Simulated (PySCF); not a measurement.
# FrBr: basis, grid and Hamiltonian

Aim: see how much the energy and properties of FrBr depend on the numerical set-up.

Computed with PySCF 2.14.0. Level: each script names its method and basis.

2 further runs of the same task are left out: 2 that didn't finish.

## 1. Where the work starts

FrBr: 2 atoms, charge 0, spin multiplicity 1.

Bond lengths: Fr1–Br2 3.551 Å.

## 2. The run that the others are compared with

Contents of input.py:

```python
from pyscf import gto, dft
from pyscf.geomopt.geometric_solver import optimize

mol = gto.M(
    atom='Fr 0 0 0; Br 0 0 3.551',
    basis='crenbl',
    ecp={'Fr': 'crenbl', 'Br': 'crenbl'},
    charge=0,
    spin=0,
    verbose=4,
)
mf = dft.RKS(mol, xc='hcth407')
mf.kernel()
g = mf.nuc_grad_method()
g.grid_response = True
mol_eq = optimize(g.as_scanner(), maxsteps=30)
print('optimised geometry (angstrom)')
print(mol_eq.tostring('raw'))
print('orbital energies (hartree):', mf.mo_energy[..., max(0, mol.nelec[1]-3):mol.nelec[0]+3].round(4))
```

Command:

```sh
$ OMP_NUM_THREADS=1 python input.py
```

Its log is not repeated here.

In short: at the starting geometry E(SCF) = -176.312736 Eh, 10 cycles, optimised bond 3.234 Å in 6 steps; the optimisation lowers the energy by 0.121 eV.

## 3. Cartesian functions on

Edit 1 changes Cartesian functions: off → on.

Edit input.py of step 2 so:

```diff
@@ -9,2 +9,3 @@
     spin=0,
+    cart=True,
     verbose=4,
```

Command:

```sh
$ OMP_NUM_THREADS=1 python input.py
```

The log of the run:

```text
[lines on the frontier levels of each cycle are left out]
PySCF version 2.14.0

[INPUT] verbose = 4
[INPUT] num. atoms = 2
[INPUT] num. electrons = 26
[INPUT] charge = 0
[INPUT] spin (= nelec alpha-beta = 2S) = 0
[INPUT] symmetry False subgroup None
[INPUT] Mole.unit = angstrom
[INPUT] Cartesian GTO integrals (6d 10f)
[INPUT] Symbol           X                Y                Z      unit          X                Y                Z       unit  Magmom
[INPUT]  1 Fr     0.000000000000   0.000000000000   0.000000000000 AA    0.000000000000   0.000000000000   0.000000000000 Bohr   0.0
[INPUT]  2 Br     0.000000000000   0.000000000000   3.551000000000 AA    0.000000000000   0.000000000000   6.710417468331 Bohr   0.0

nuclear repulsion = 22.8003698312475
number of shells = 24
number of NR pGTOs = 80
number of NR cGTOs = 80
basis = crenbl
ecp = {'Fr': 'crenbl', 'Br': 'crenbl'}

******** <class 'pyscf.dft.rks.RKS'> ********
method = RKS
initial guess = minao
damping factor = 0
level_shift factor = 0
DIIS = <class 'pyscf.scf.diis.CDIIS'>
diis_start_cycle = 1
diis_space = 8
diis_damp = 0
SCF conv_tol = 1e-09
SCF conv_tol_grad = None
SCF max_cycles = 50
direct_scf = True
direct_scf_tol = 1e-13
XC library pyscf.dft.libxc version 7.0.0
    S. Lehtola, C. Steigemann, M. J.T. Oliveira, and M. A.L. Marques.,  SoftwareX 7, 1–5 (2018)
XC functionals = hcth407
    A. D. Boese and N. C. Handy.,  J. Chem. Phys. 114, 5497 (2001)
radial grids:
    Treutler-Ahlrichs [JCP 102, 346 (1995); DOI:10.1063/1.469408] (M4) radial grids

becke partition: Becke, JCP 88, 2547 (1988); DOI:10.1063/1.454033
pruning grids: <function nwchem_prune>
grids dens level: 3
symmetrized grids: False
atomic radii adjust function: <function treutler_atomic_radii_adjust>
small_rho_cutoff = 0
Set gradient conv threshold to 3.16228e-05
Initial guess from minao.
tot grids = 46664
init E= -140.967961939621

WARN: 1 small eigenvectors of overlap matrix removed because of linear dependency between AOs.

cycle= 1 E= -176.219372431366  delta_E= -35.3  |g|= 1.12  |ddm|= 2.37e+04
cycle= 2 E= -176.000870017045  delta_E= 0.219  |g|= 0.936  |ddm|= 13.1
cycle= 3 E= -176.240965877741  delta_E= -0.24  |g|= 0.462  |ddm|= 13.5
cycle= 4 E= -176.320068768198  delta_E= -0.0791  |g|= 0.0433  |ddm|=  1.2
cycle= 5 E= -176.321618131384  delta_E= -0.00155  |g|= 0.0267  |ddm|= 0.913
cycle= 6 E= -176.322016348141  delta_E= -0.000398  |g|= 0.00566  |ddm|= 0.386
cycle= 7 E= -176.322026889505  delta_E= -1.05e-05  |g|= 0.00153  |ddm|= 0.0217
cycle= 8 E= -176.322027760175  delta_E= -8.71e-07  |g|= 0.000231  |ddm|= 0.0133
cycle= 9 E= -176.322027778559  delta_E= -1.84e-08  |g|= 5.4e-05  |ddm|= 0.0011
cycle= 10 E= -176.322027780225  delta_E= -1.67e-09  |g|= 4.53e-06  |ddm|= 0.000918
cycle= 11 E= -176.322027780239  delta_E= -1.36e-11  |g|= 1.24e-06  |ddm|= 6.22e-05
Extra cycle  E= -176.322027780237  delta_E= 1.71e-12  |g|= 1.97e-06  |ddm|= 2.78e-05
converged SCF energy = -176.322027780237
Create scanner for <class 'pyscf.grad.rks.Gradients'>
Create scanner for <class 'pyscf.dft.rks.RKS'>
input.py

Current date and time:

#|     Arguments passed to driver run_optimizer():      |#
logIni                    <dir>
maxiter                   30
----------------------------------------------------------
Custom engine selected.
Bonds will be generated from interatomic distances less than 1.20 times sum of covalent radii
6 internal coordinates being used (instead of 6 Cartesians)
Internal coordinate system (atoms numbered from 1):
Distance 1-2
Translation-X 1-2
Translation-Y 1-2
Translation-Z 1-2
Rotation-A 1-2
Rotation-B 1-2
Rotation-C 1-2
> ===== Optimization Info: ====
> Job type: Energy minimization
> Maximum number of optimization cycles: 30
> Initial / maximum trust radius (Angstrom): 0.100 / 0.300
> Convergence Criteria:
> Will converge when all 5 criteria are reached:
>  |Delta-E| < 1.00e-06
>  RMS-Grad  < 3.00e-04
>  Max-Grad  < 4.50e-04
>  RMS-Disp  < 1.20e-03
>  Max-Disp  < 1.80e-03
> === End Optimization Info ===

Geometry optimization cycle 1
Cartesian coordinates (Angstrom)
 Atom        New coordinates             dX        dY        dZ
  Fr   0.000000   0.000000   0.000000    0.000000  0.000000  0.000000
  Br   0.000000   0.000000   3.551000    0.000000  0.000000  0.000000

WARN: Mole.unit (angstrom) is changed to Bohr

New geometry
   1 Fr     0.000000000000   0.000000000000   0.000000000000 AA    0.000000000000   0.000000000000   0.000000000000 Bohr
   2 Br     0.000000000000   0.000000000000   3.551000000000 AA    0.000000000000   0.000000000000   6.710417468331 Bohr

******** <class 'pyscf.scf.hf.RKS_Scanner'> ********
method = RKS_Scanner
initial guess = minao
damping factor = 0
level_shift factor = 0
DIIS = <class 'pyscf.scf.diis.CDIIS'>
diis_start_cycle = 1
diis_space = 8
diis_damp = 0
SCF conv_tol = 1e-09
SCF conv_tol_grad = None
SCF max_cycles = 50
direct_scf = True
direct_scf_tol = 1e-13
XC library pyscf.dft.libxc version 7.0.0
    S. Lehtola, C. Steigemann, M. J.T. Oliveira, and M. A.L. Marques.,  SoftwareX 7, 1–5 (2018)
XC functionals = hcth407
    A. D. Boese and N. C. Handy.,  J. Chem. Phys. 114, 5497 (2001)
radial grids:
    Treutler-Ahlrichs [JCP 102, 346 (1995); DOI:10.1063/1.469408] (M4) radial grids

becke partition: Becke, JCP 88, 2547 (1988); DOI:10.1063/1.454033
pruning grids: <function nwchem_prune>
grids dens level: 3
symmetrized grids: False
atomic radii adjust function: <function treutler_atomic_radii_adjust>
small_rho_cutoff = 0
Set gradient conv threshold to 3.16228e-05
tot grids = 46664
init E= -176.322027780237

WARN: 1 small eigenvectors of overlap matrix removed because of linear dependency between AOs.

cycle= 1 E= -176.322027780234  delta_E= 3.55e-12  |g|= 3.53e-06  |ddm|= 4.22e-05
Extra cycle  E= -176.322027780221  delta_E= 1.24e-11  |g|= 6.23e-06  |ddm|= 7.53e-05
converged SCF energy = -176.322027780221

******** <class 'pyscf.grad.rhf.Gradients_Scanner'> for <class 'pyscf.scf.hf.RKS_Scanner'> ********
unit = Eh/Bohr
grid_response = True
--------------- RKS_Scanner gradients ---------------
         x                y                z
0 Fr     0.0000000000     0.0000000000    -0.0124651076
1 Br    -0.0000000000    -0.0000000000     0.0124651076
----------------------------------------------
cycle 1: E = -176.32202778  dE = -176.322  norm(grad) = 0.0176283
Step    0 : Gradient = 1.247e-02/1.247e-02 (rms/max) Energy = -176.3220277802
Hessian Eigenvalues: 1.73307e-02 5.00000e-02 5.00000e-02 ... 5.00000e-02 5.00000e-02 5.00000e-02

Geometry optimization cycle 2
Cartesian coordinates (Angstrom)
 Atom        New coordinates             dX        dY        dZ
  Fr  -0.000000  -0.000000   0.100000   -0.000000 -0.000000  0.100000
[... 149 lines left out ...]
XC functionals = hcth407
    A. D. Boese and N. C. Handy.,  J. Chem. Phys. 114, 5497 (2001)
radial grids:
    Treutler-Ahlrichs [JCP 102, 346 (1995); DOI:10.1063/1.469408] (M4) radial grids

becke partition: Becke, JCP 88, 2547 (1988); DOI:10.1063/1.454033
pruning grids: <function nwchem_prune>
grids dens level: 3
symmetrized grids: False
atomic radii adjust function: <function treutler_atomic_radii_adjust>
small_rho_cutoff = 0
Set gradient conv threshold to 3.16228e-05
tot grids = 46664
init E= -176.322029650579

WARN: 1 small eigenvectors of overlap matrix removed because of linear dependency between AOs.

cycle= 1 E= -176.326282007222  delta_E= -0.00425  |g|= 0.018  |ddm|= 0.46
cycle= 2 E= -176.326088404203  delta_E= 0.000194  |g|= 0.0283  |ddm|= 0.268
cycle= 3 E= -176.32644142495  delta_E= -0.000353  |g|= 0.00231  |ddm|= 0.188
cycle= 4 E= -176.326442559816  delta_E= -1.13e-06  |g|= 0.000617  |ddm|= 0.00629
cycle= 5 E= -176.32644269345  delta_E= -1.34e-07  |g|= 9.3e-05  |ddm|= 0.00285
cycle= 6 E= -176.326442696371  delta_E= -2.92e-09  |g|= 2.14e-05  |ddm|= 0.00064
cycle= 7 E= -176.326442696578  delta_E= -2.06e-10  |g|= 3.04e-06  |ddm|= 0.000229
Extra cycle  E= -176.326442696578  delta_E= -1.71e-13  |g|= 2.22e-06  |ddm|= 1.23e-05
converged SCF energy = -176.326442696578

******** <class 'pyscf.grad.rhf.Gradients_Scanner'> for <class 'pyscf.scf.hf.RKS_Scanner'> ********
unit = Eh/Bohr
grid_response = True
--------------- RKS_Scanner gradients ---------------
         x                y                z
0 Fr    -0.0000000000     0.0000000000    -0.0003701207
1 Br     0.0000000000    -0.0000000000     0.0003701207
----------------------------------------------
cycle 4: E = -176.326442697  dE = -0.00088502  norm(grad) = 0.00052343
Step    3 : Displace = 5.577e-02/5.577e-02 (rms/max) Trust = 5.577e-02 (-) Grad = 3.701e-04/3.701e-04 (rms/max) E (change) = -176.3264426966 (-8.850e-04) Quality = 0.859
Hessian Eigenvalues: 4.30828e-02 5.00000e-02 5.00000e-02 ... 5.00000e-02 5.00000e-02 5.00000e-02

Geometry optimization cycle 5
Cartesian coordinates (Angstrom)
 Atom        New coordinates             dX        dY        dZ
  Fr   0.000000  -0.000000   0.158043    0.000000 -0.000000  0.002273
  Br  -0.000000   0.000000   3.392957   -0.000000  0.000000 -0.002273
New geometry
   1 Fr     0.000000000000  -0.000000000000   0.158043098457 AA    0.000000000000  -0.000000000000   0.298658171961 Bohr
   2 Br    -0.000000000000   0.000000000000   3.392956901543 AA   -0.000000000000   0.000000000000   6.411759296370 Bohr

******** <class 'pyscf.scf.hf.RKS_Scanner'> ********
method = RKS_Scanner
initial guess = minao
damping factor = 0
level_shift factor = 0
DIIS = <class 'pyscf.scf.diis.CDIIS'>
diis_start_cycle = 1
diis_space = 8
diis_damp = 0
SCF conv_tol = 1e-09
SCF conv_tol_grad = None
SCF max_cycles = 50
direct_scf = True
direct_scf_tol = 1e-13
XC library pyscf.dft.libxc version 7.0.0
    S. Lehtola, C. Steigemann, M. J.T. Oliveira, and M. A.L. Marques.,  SoftwareX 7, 1–5 (2018)
XC functionals = hcth407
    A. D. Boese and N. C. Handy.,  J. Chem. Phys. 114, 5497 (2001)
radial grids:
    Treutler-Ahlrichs [JCP 102, 346 (1995); DOI:10.1063/1.469408] (M4) radial grids

becke partition: Becke, JCP 88, 2547 (1988); DOI:10.1063/1.454033
pruning grids: <function nwchem_prune>
grids dens level: 3
symmetrized grids: False
atomic radii adjust function: <function treutler_atomic_radii_adjust>
small_rho_cutoff = 0
Set gradient conv threshold to 3.16228e-05
tot grids = 46664
init E= -176.326649308805

WARN: 1 small eigenvectors of overlap matrix removed because of linear dependency between AOs.

cycle= 1 E= -176.326440902777  delta_E= 0.000208  |g|= 0.000752  |ddm|= 0.0158
cycle= 2 E= -176.326440604827  delta_E= 2.98e-07  |g|= 0.00115  |ddm|= 0.0104
cycle= 3 E= -176.3264411737  delta_E= -5.69e-07  |g|= 9.6e-05  |ddm|= 0.00702
cycle= 4 E= -176.326441175594  delta_E= -1.89e-09  |g|= 2.65e-05  |ddm|= 0.000247
cycle= 5 E= -176.326441175855  delta_E= -2.61e-10  |g|= 3.44e-06  |ddm|= 0.000149
Extra cycle  E= -176.326441175855  delta_E= 3.13e-13  |g|= 3.45e-06  |ddm|= 4.93e-05
converged SCF energy = -176.326441175855

******** <class 'pyscf.grad.rhf.Gradients_Scanner'> for <class 'pyscf.scf.hf.RKS_Scanner'> ********
unit = Eh/Bohr
grid_response = True
--------------- RKS_Scanner gradients ---------------
         x                y                z
0 Fr    -0.0000000000    -0.0000000000    -0.0000687635
1 Br     0.0000000000     0.0000000000     0.0000687635
----------------------------------------------
cycle 5: E = -176.326441176  dE = 1.52072e-06  norm(grad) = 9.72463e-05
Step    4 : Displace = 2.273e-03/2.273e-03 (rms/max) Trust = 7.887e-02 (+) Grad = 6.876e-05/6.876e-05 (rms/max) E (change) = -176.3264411759 (+1.521e-06) Quality = -0.957
Hessian Eigenvalues: 3.50786e-02 5.00000e-02 5.00000e-02 ... 5.00000e-02 5.00000e-02 5.00000e-02

Geometry optimization cycle 6
Cartesian coordinates (Angstrom)
 Atom        New coordinates             dX        dY        dZ
  Fr   0.000000  -0.000000   0.158562    0.000000  0.000000  0.000519
  Br  -0.000000   0.000000   3.392438   -0.000000 -0.000000 -0.000519
New geometry
   1 Fr     0.000000000000  -0.000000000000   0.158561763259 AA    0.000000000000  -0.000000000000   0.299638306387 Bohr
   2 Br    -0.000000000000   0.000000000000   3.392438236742 AA   -0.000000000000   0.000000000000   6.410779161944 Bohr

******** <class 'pyscf.scf.hf.RKS_Scanner'> ********
method = RKS_Scanner
initial guess = minao
damping factor = 0
level_shift factor = 0
DIIS = <class 'pyscf.scf.diis.CDIIS'>
diis_start_cycle = 1
diis_space = 8
diis_damp = 0
SCF conv_tol = 1e-09
SCF conv_tol_grad = None
SCF max_cycles = 50
direct_scf = True
direct_scf_tol = 1e-13
XC library pyscf.dft.libxc version 7.0.0
    S. Lehtola, C. Steigemann, M. J.T. Oliveira, and M. A.L. Marques.,  SoftwareX 7, 1–5 (2018)
XC functionals = hcth407
    A. D. Boese and N. C. Handy.,  J. Chem. Phys. 114, 5497 (2001)
radial grids:
    Treutler-Ahlrichs [JCP 102, 346 (1995); DOI:10.1063/1.469408] (M4) radial grids

becke partition: Becke, JCP 88, 2547 (1988); DOI:10.1063/1.454033
pruning grids: <function nwchem_prune>
grids dens level: 3
symmetrized grids: False
atomic radii adjust function: <function treutler_atomic_radii_adjust>
small_rho_cutoff = 0
Set gradient conv threshold to 3.16228e-05
tot grids = 46664
init E= -176.326487805176

WARN: 1 small eigenvectors of overlap matrix removed because of linear dependency between AOs.

cycle= 1 E= -176.326440447442  delta_E= 4.74e-05  |g|= 0.000168  |ddm|= 0.00362
cycle= 2 E= -176.326440432489  delta_E= 1.5e-08  |g|= 0.000257  |ddm|= 0.00233
cycle= 3 E= -176.32644046104  delta_E= -2.86e-08  |g|= 2.15e-05  |ddm|= 0.00157
cycle= 4 E= -176.326440461134  delta_E= -9.35e-11  |g|= 5.98e-06  |ddm|= 5.47e-05
Extra cycle  E= -176.32644046112  delta_E= 1.34e-11  |g|= 8.08e-06  |ddm|= 8.06e-05
converged SCF energy = -176.32644046112

******** <class 'pyscf.grad.rhf.Gradients_Scanner'> for <class 'pyscf.scf.hf.RKS_Scanner'> ********
unit = Eh/Bohr
grid_response = True
--------------- RKS_Scanner gradients ---------------
         x                y                z
0 Fr    -0.0000000000    -0.0000000000     0.0000011038
1 Br     0.0000000000     0.0000000000    -0.0000011038
----------------------------------------------
cycle 6: E = -176.326440461  dE = 7.14734e-07  norm(grad) = 1.56104e-06
Step    5 : Displace = 5.187e-04/5.187e-04 (rms/max) Trust = 1.137e-03 (-) Grad = 1.104e-06/1.104e-06 (rms/max) E (change) = -176.3264404611 (+7.147e-07) Quality = -10.605
Hessian Eigenvalues: 3.50786e-02 5.00000e-02 5.00000e-02 ... 5.00000e-02 5.00000e-02 5.00000e-02
Converged! =D

    #| If this code has benefited your research, please support us by citing: |#
    #| Wang, L.-P.; Song, C.C. (2016) "Geometry optimization made simple with |#
    #| translation and rotation coordinates", J. Chem, Phys. 144, 214108.     |#
    #|                                     |#
optimised geometry (angstrom)
Fr          0.00000000       -0.00000000        0.15856176
Br         -0.00000000        0.00000000        3.39243824
orbital energies (hartree): [-0.1637 -0.1525 -0.1525 -0.0884 -0.0273 -0.0273]
```

It took 20 s on 1 thread of Arm Neoverse V2, shared host; peak memory 0.51 GiB.

Result: at the starting geometry E(SCF) = -176.322028 Eh (-0.2529 eV from the base), 11 cycles, optimised bond 3.234 Å in 6 steps; the optimisation lowers the energy by 0.120 eV.

Relaxation path: (the energy doesn't fall at every step)

```
step  energy from step 1 (hartree)
   1                      0.000000
   2                     -0.003727
   3                     -0.003530
   4                     -0.004415
   5                     -0.004413
   6                     -0.004413
```

The bond:

```
   bond  before (Å)  after (Å)  change (Å)
Fr1–Br2       3.551      3.234      -0.317
```

(Continued in part 2 of 2.)
